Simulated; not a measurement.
# DyAlB2: from a guess to a relaxed structure

Where does this trial cell of DyAlB2 go when cell and atoms are let free?

Computed with an electronic-structure code (DFT PBE, scalar-relativistic, plane waves, PAW; 4f electrons in the core of a trivalent norm-conserving potential, unless a step's input says otherwise).

2 further runs of the same task are left out: 1 that didn't finish, 1 set aside as unsound or not needed.

### 1 The system as given

The structure is hexagonal, space group P-6m2 (No. 187). The conventional cell has a = 2.833 Å, b = 2.833 Å, c = 7.688 Å, α = 90.00°, β = 90.00°, γ = 120.00°. Dy (site symmetry -6m2) has 2 B at 2.50 Å and 6 Dy at 2.83 Å in its first shell of neighbours. Al (site symmetry -6m2) has 6 B at 2.12 Å in its first shell of neighbours. B (site symmetry 3m) is surrounded by 3 Al at 2.12 Å and 1 Dy at 2.50 Å.

Coordinates:

```xyz
4
Lattice="2.8331 0.0000 0.0000 -1.4165 2.4535 0.0000 0.0000 0.0000 7.6885" Properties=species:S:1:pos:R:3 pbc="T T T"
Dy    1.4165    0.8178    0.0000
Al    0.0000    0.0000    3.8442
B     1.4165    0.8178    2.4968
B     1.4165    0.8178    5.1917
```

The cell is invented: species swapped into a database cell of TaPbSe2 (P-6m2, No. 187), with Al on the Ta sites, Dy on the Pb sites and B on the Se sites. Its size is a rough estimate.

### 2 The guess as it stands, on a coarse mesh

input.yaml reads:

```yaml
crystal:
  lattice:
    - [2.83307069, 0.0, 0.0]
    - [-1.41653534, 2.45351119, 0.0]
    - [0.0, 0.0, 7.68845392]
  atoms:
    - { symbol: Dy, position: [0.66666667, 0.33333333, 0.0] }
    - { symbol: Al, position: [0.0, 0.0, 0.5] }
    - { symbol: B, position: [0.66666667, 0.33333333, 0.32474416] }
    - { symbol: B, position: [0.66666667, 0.33333333, 0.67525584] }
basis:
  ecutwfc: 630
kpoints:
  mp_grid: { grid: [6, 6, 2] }
hamiltonian:
  xc: pbe
  pseudopotentials:
    kind: paw
    paw: { Dy: "pseudopotentials/pbe/nc/lanthanide_3plus/Dy.nc.paw" }
scf:
  occupations: { method: gaussian, width: 0.1 }
  lower_state_search: "off"
output:
  forces: true
  stress: true
  eigenvalues: true
```

The run is started by

```console
> dft run input.yaml --threads 1 --pin off --max-ram 2560MiB --backend cpu --events-out ev --progress --plain --runs-dir out
```

Standard output, shortened:

```text
[...]
SCF converged after 11 iterations
Free energy (F): -2024.090511 eV
[...]
E sigma→0 (E₀):  -2024.084051 eV
Entropy (-TS):   -0.012920 eV (-3.230 meV/atom)
Fermi energy:    10.979822 eV
[...]
--- Forces (eV/Å), atoms counted from 1 ---
  atom   1  Dy     0.00000000    -0.00000000     0.00000000
  atom   2  Al    -0.00000000     0.00000000     0.00000000
  atom   3  B     -0.00000000    -0.00000000    -1.63086477
  atom   4  B     -0.00000000    -0.00000000     1.63086477
[...]
--- Stress (GPa, compression-positive) ---
       29.024971      -0.000000       0.000000
       -0.000000      29.024971       0.000000
        0.000000       0.000000      20.055858
  P = ⅓ Tr σ = 26.0353 GPa (260.353 kbar)
--- Band table (eV; the first three rows and the last of 14) ---
  k-point 0: bands = ["-35.8537", "-11.8682", "-10.0291", "-10.0291", "-1.7111", "2.1817", "5.3652", "8.6714", "10.8185", "14.0570", "14.0570", "14.8536", "14.8536", "15.9014"]
[...]
```

Run time: 5.4 s. Hardware: 1 thread of Intel Xeon at 2.50GHz (Skylake/Cascade Lake), shared host; peak memory 0.32 GiB.

Read-out: pressure 26.0 GPa, largest force 1.63 eV/Å, gap on this mesh none (metal). A cheap, loose relaxation comes first.

(Part 1 of 4 ends here.)
